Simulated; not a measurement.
# YPd3: stress in a strained cell, part 2 of 2

Aim: deform YPd3 (equal xx and yy strain of +2 %) and compute stress, forces and field gradients with LAPW, PAW and all-electron datasets made for the crystal.

DFT LDA; a database cell (COD). «Crystal datasets» are all-electron PAW datasets made for this crystal. The steps go on from the part before.

## (5) All-electron PAW on datasets made for the crystal

File input.yaml:

```yaml
crystal:
  lattice:
    - [4.14936, 0.0, 0.0]
    - [0.0, 4.14936, 0.0]
    - [0.0, 0.0, 4.068]
  atoms:
    - { symbol: "Y", position: [0.0, 0.0, 0.0] }
    - { symbol: Pd, position: [0.0, 0.5, 0.5] }
    - { symbol: Pd, position: [0.5, 0.0, 0.5] }
    - { symbol: Pd, position: [0.5, 0.5, 0.0] }
kpoints:
  mp_grid: { grid: [8, 8, 8] }
scf:
  occupations: { method: fermi_dirac, width: 0.05 }
hamiltonian:
  xc: lda
  pseudopotentials: { kind: all_electron, datasets: crystal }
output:
  forces: true
  stress: true
  eigenvalues: true
  efg: { contact_densities: true }
```

Started as:

```console
$ dft run input.yaml --threads 1 --pin off --max-ram 4096MiB --backend cpu --events-out ev --progress --plain --runs-dir out
```

The log of the run:

```text
hamiltonian.pseudopotentials.datasets: crystal makes datasets for this crystal and solves the spheres of its atoms anew in each pass: cutoff 260.0 eV, the density's 1040.0 eV; for an error of 0.50 meV an atom under PBE, 2.0 meV for the cell; an energy difference from a run of another recipe may be off by several times the error for the cell, under r2SCAN by more, where some 0.1 meV an atom stays at smaller errors; Y in spheres of 1.376 Å, 11 of its electrons in bands; Pd in spheres of 1.376 Å, 18 of its electrons in bands
band count auto-derived: 41 (N_el = 65.0; filled up to band 33; 39 by the electrons, moments and atoms)
Y, Pd: output.efg is read without spin–orbit coupling, which moves field gradients at and beside such atoms by some per cent and up to a factor of two; PAW files take it under magnetization.noncollinear and magnetization.spin_orbit
Engine: dft
Pseudopotentials: kind: all_electron
Pseudopotential: Y, paw, valence charge 11, recommended cutoff 260 eV (normal), Koelling and Harmon's equation, gaussian nucleus
Pseudopotential: Pd, paw, valence charge 18, recommended cutoff 260 eV (normal), Koelling and Harmon's equation, gaussian nucleus
Functional definition: SPW92
  exchange = slater_x
  correlation = pw_c
Crystal: 4 atoms, lattice volume = 70.040 Å³
Basis set: ecut = 260 eV, 683 PW (Γ)
Bands: 41, of which v1, the nominal top of the filled ones, is band 33 counted from 1 (32 counted from 0)
Symmetry: 16 space group operations
Space group: P4/mmm (ITA 123), of the structure as read, at distance tolerance 4.1e-5 Å
k-points: 75 of 512
Non-local potential: Y, projectors of the file, l = 0: 2, l = 1: 2, l = 2: 1
Non-local potential: Pd, projectors of the file, l = 0: 2, l = 1: 2, l = 2: 2
PAW form: soft (Blöchl's): semilocal exchange-correlation on the pseudo side does not see the compensation charge
PAW one-centre angular grid: Y, 590 points (default); XC on its mesh's 1893 points in the sphere
PAW one-centre angular grid: Pd, 590 points (default); XC on its mesh's 1877 points in the sphere
Initial density: superposition of atomic densities (neutral atoms: chi_scale 0, normalization atom)
Initial wavefunctions: pseudopotential atomic-orbital guess
Functional: x = slater, c = lda
iter 1 solved again at ethr=1.28e-2 eV; its pass at ethr=1.00e-1 eV (dr2=8.30e0 eV) is discarded
SCF iter   1: F=—  HF=-503557.034818 eV  |F-HF|=—  |Δ(HF+E_count)|=         —  Δρ=1.08e-1  dr2=9.11e0  ethr=1.28e-2  ⟨swp⟩=2.3  Hψ=14758  notcnv=0
preconditioner: auto → Kerker (q_TF=auto, 2.695 Å⁻¹)  [metal: Δε(μ)=0.030 eV  Ē_g=9.688 eV  σ=0.050 eV  W_gap=0.15  n_scr=26 (ndim 8)  ℏωp=27.7 eV  f_vac=0.000  D(μ)=3.87/eV (n_scr^D=32)]
iter 2 solved again at ethr=3.16e-4 eV; its pass at ethr=1.28e-2 eV (dr2=2.05e-1 eV) is discarded
SCF iter   2: F=—  HF=-503555.583625 eV  |F-HF|=—  |Δ(HF+E_count)|=    1.45e0  Δρ=1.57e-2  dr2=1.98e-1  ethr=3.16e-4  ⟨swp⟩=3.7  Hψ=13094  notcnv=0  defer=1
SCF iter   3: F=—  HF=-503555.338506 eV  |F-HF|=—  |Δ(HF+E_count)|=   2.45e-1  Δρ=1.44e-2  dr2=1.59e-1  ethr=3.05e-4  ⟨swp⟩=3.0  Hψ=6556  notcnv=0
SCF iter   4: F=—  HF=-503555.386296 eV  |F-HF|=—  |Δ(HF+E_count)|=   4.78e-2  Δρ=1.39e-2  dr2=1.79e-1  ethr=2.45e-4  ⟨swp⟩=3.0  Hψ=8259  notcnv=0  defer=2
SCF iter   5: F=—  HF=-503555.405884 eV  |F-HF|=—  |Δ(HF+E_count)|=   1.96e-2  Δρ=7.42e-3  dr2=5.63e-2  ethr=2.45e-4  ⟨swp⟩=2.7  Hψ=6235  notcnv=0  defer=1
SCF iter   6: F=—  HF=-503555.401470 eV  |F-HF|=—  |Δ(HF+E_count)|=   4.41e-3  Δρ=2.49e-3  dr2=7.09e-3  ethr=8.67e-5  ⟨swp⟩=2.6  Hψ=6246  notcnv=0  defer=1
SCF iter   7: F=—  HF=-503555.403717 eV  |F-HF|=—  |Δ(HF+E_count)|=   2.25e-3  Δρ=1.10e-3  dr2=7.32e-4  ethr=1.09e-5  ⟨swp⟩=3.0  Hψ=5768  notcnv=0
SCF iter   8: F=—  HF=-503555.403708 eV  |F-HF|=—  |Δ(HF+E_count)|=   9.01e-6  Δρ=7.36e-4  dr2=3.24e-4  ethr=1.13e-6  ⟨swp⟩=2.0  Hψ=6455  notcnv=0
SCF iter   9: F=—  HF=-503555.403657 eV  |F-HF|=—  |Δ(HF+E_count)|=   5.11e-5  Δρ=1.66e-4  dr2=2.88e-5  ethr=4.98e-7  ⟨swp⟩=3.0  Hψ=6064  notcnv=0
SCF iter  10: F=—  HF=-503555.403655 eV  |F-HF|=—  |Δ(HF+E_count)|=   1.79e-6  Δρ=6.84e-5  dr2=5.45e-6  ethr=4.43e-8  ⟨swp⟩=2.3  Hψ=5547  notcnv=0
SCF iter  11: F=—  HF=-503555.403654 eV  |F-HF|=—  |Δ(HF+E_count)|=   7.49e-7  Δρ=1.87e-5  dr2=3.23e-7  ethr=8.39e-9  ⟨swp⟩=2.9  Hψ=5744  notcnv=0
SCF iter  12: F=—  HF=-503555.403654 eV  |F-HF|=—  |Δ(HF+E_count)|=   1.84e-8  Δρ=1.56e-5  dr2=2.54e-7  ethr=4.97e-10  ⟨swp⟩=2.5  Hψ=5581  notcnv=0
SCF iter  13: F=-503555.403654 eV  HF=-503555.403654 eV  |F-HF|=3.91e-8  |Δ(HF+E_count)|=   3.06e-8  Δρ=7.57e-6  dr2=5.55e-8  ethr=3.91e-10  ⟨swp⟩=3.0  Hψ=5973  notcnv=0
SCF 1 converged in 13 iterations: F = -503555.403674 eV  dr2 = 5.55e-8
  Residual-converged pass: ⟨swp⟩=3.0  Hψ=5892  notcnv=0  max |occ|·‖R‖ = 6.6e-6 eV (tolerance 6.7e-6 eV)  dr2=5.64e-8  dr2_onsite=1.38e-8  max |Δocc| = 1.2e-10
SCF converged after 13 iterations
Free energy (F): -503555.403674 eV
Harris-Foulkes:  -503555.403674 eV  (|F-HF|=3.91e-8)
Internal energy: -503555.390976 eV  (E = F + TS)
E sigma→0 (E₀):  -503555.397325 eV
Entropy (-TS):   -0.012698 eV (-3.175 meV/atom)
Past the cutoff: the bands carry plane waves up to 1.75 times it, of which those up to 1.5 times it add -0.000412 eV an atom, each by itself; the spheres take 0.000492 eV an atom off the energy for waves past 1.75 times it
By the cutoff:   a pressure is off by up to 0.009 GPa (1.2 times the spheres' own share and the shells' term, over an atom's volume, and 0.004 GPa: a bound that held against runs at twice the plane waves)
Past the cutoffs: a stress includes -0.0004 GPa for waves and charges beyond them, in addition to the slope of what the spheres take
In the spheres:  the bands' charges fall short by 1.6e-6 e at most (sound up to 1e-3)
Fermi energy:    18.117490 eV
--- Per-component energies (eV) ---
  The terms above E_closure are by the made datasets' own strengths, without shells solved beside the bands.
--- Forces (eV/Å), atoms counted from 1 ---
  atom   1  Y      0.00000000     0.00000000     0.00000000
  atom   2  Pd    -0.00000000     0.00000000     0.00000000
  atom   3  Pd    -0.00000000     0.00000000     0.00000000
  atom   4  Pd     0.00000000     0.00000000     0.00000000
  max |Σ_I F_I| component: 1.89e-28 eV/Å
--- Stress (GPa, compression-positive) ---
      -11.009592      -0.000000      -0.000000
       -0.000000     -11.009592      -0.000000
       -0.000000      -0.000000      -9.507041
  P = ⅓ Tr σ = -10.5087 GPa (-105.087 kbar)
--- PAW observables at the nuclei: V_zz in 10²¹ V/m², potentials from the cell's mean, atoms counted from 1 ---
  atom   1  Y  V_zz =    +0.020262   η = 0.0000   by run symmetry: allowed
            electrostatic potential = -5719.187646 V   contact ρ = 442002.289422 e/Å³
  atom   2  Pd V_zz =    -8.359885   η = 0.0786   by run symmetry: allowed
            electrostatic potential = -7248.763252 V   contact ρ = 862095.583054 e/Å³
  atom   3  Pd V_zz =    -8.359885   η = 0.0786   by run symmetry: allowed
            electrostatic potential = -7248.763252 V   contact ρ = 862095.583060 e/Å³
  atom   4  Pd V_zz =    -7.818381   η = 0.0000   by run symmetry: allowed
            electrostatic potential = -7248.792246 V   contact ρ = 862094.840777 e/Å³
--- Band table (eV; the first three rows and the last of 75) ---
  k-point 0: bands = ["-65.4909", "-65.4722", "-65.4432", "-31.3721", "-31.3665", "-31.3665", "-31.3223", "-31.3011", "-31.3011", "-31.1609", "-31.1609", "-31.1397", "-23.4234", "-3.5036", "-3.5036", "-3.5004", "11.9932", "13.5983", "13.6121", "13.8956", "14.0269", "14.0403", "14.0403", "15.9550", "15.9550", "16.0914", "17.1494", "17.2906", "17.7060", "18.0574", "18.1643", "18.1643", "21.5359", "21.5359", "21.6816", "21.7895", "21.8735"]
  k-point 1: bands = ["-65.4904", "-65.4722", "-65.4437", "-31.3689", "-31.3644", "-31.3644", "-31.3226", "-31.3005", "-31.3005", "-31.1635", "-31.1635", "-31.1437", "-23.4219", "-3.5218", "-3.5055", "-3.5055", "12.1845", "13.7051", "13.7384", "13.9880", "14.0887", "14.1389", "14.1389", "16.0091", "16.0091", "16.0102", "17.1624", "17.2026", "17.6122", "17.8567", "17.8567", "18.0577", "20.5517", "21.4529", "21.4529", "21.5890", "22.5176"]
  k-point 2: bands = ["-65.4892", "-65.4722", "-65.4449", "-31.3605", "-31.3593", "-31.3593", "-31.3232", "-31.2989", "-31.2989", "-31.1702", "-31.1702", "-31.1541", "-23.4182", "-3.5729", "-3.5103", "-3.5103", "12.7260", "13.9707", "14.0893", "14.2390", "14.2639", "14.4281", "14.4281", "15.7878", "16.1406", "16.1406", "16.9648", "17.1722", "17.1797", "17.1797", "17.3578", "18.0585", "18.9876", "21.0402", "21.0402", "21.3478", "22.7015"]
  k-point 74: bands = ["-65.4797", "-65.4797", "-65.4466", "-31.3984", "-31.3860", "-31.3860", "-31.3156", "-31.2763", "-31.2452", "-31.2452", "-31.1385", "-31.1105", "-23.4125", "-3.5829", "-3.5661", "-3.5661", "13.7351", "13.7410", "13.7410", "14.0186", "15.4392", "15.5105", "15.5105", "16.0999", "16.0999", "16.1902", "16.2289", "16.3942", "17.8041", "17.8041", "17.8627", "18.9961", "19.9299", "19.9299", "19.9657", "20.7354", "20.7354"]
```

It took 40 s on 1 thread of Arm Neoverse V2, shared host; peak memory 0.87 GiB.

In short: pressure -10.51 GPa; no gap; Vzz Y1 0.02 (η = 0.00), Pd2 -8.36 (η = 0.08), Pd4 -7.82 (η = 0.00) (10²¹ V/m²).

## (6) Stress and forces compared

Stress (GPa, compression positive):

| method | xx | yy | zz | yz | xz | xy |
| --- | --- | --- | --- | --- | --- | --- |
| LAPW | -11.01 | -11.01 | -9.51 | 0.00 | 0.00 | 0.00 |
| PAW | -11.00 | -11.00 | -9.50 | 0.00 | 0.00 | 0.00 |
| crystal datasets | -11.01 | -11.01 | -9.51 | 0.00 | 0.00 | 0.00 |

| method | pressure (GPa) | Vzz Y1 (10²¹ V/m²) | Vzz Pd2 (10²¹ V/m²) | Vzz Pd4 (10²¹ V/m²) | SCF cycles, by the record's count |
| --- | --- | --- | --- | --- | --- |
| LAPW | -10.51 | – | – | – | 12 |
| PAW | -10.50 | 0.02 | -8.47 | -7.91 | 6 |
| crystal datasets | -10.51 | 0.02 | -8.36 | -7.82 | 13 |

## (7) Results

What follows sums up all 2 parts.

| quantity | value |
| --- | --- |
| pressure | LAPW -10.51, PAW -10.50, crystal datasets -10.51 GPa |
| largest shear or deviatoric stress (LAPW) | 1.00 GPa |

In words: The largest part of the stress beyond the pressure is 1.00 GPa in size, in the zz component; the atoms are carried along and not relaxed. No run of the undeformed cell stands beside it, so pressure and stress hold what the given cell had before the change, as far as its symmetry allows. PAW: stress within 0.02 GPa of LAPW. Crystal datasets: stress within 0.01 GPa of LAPW.
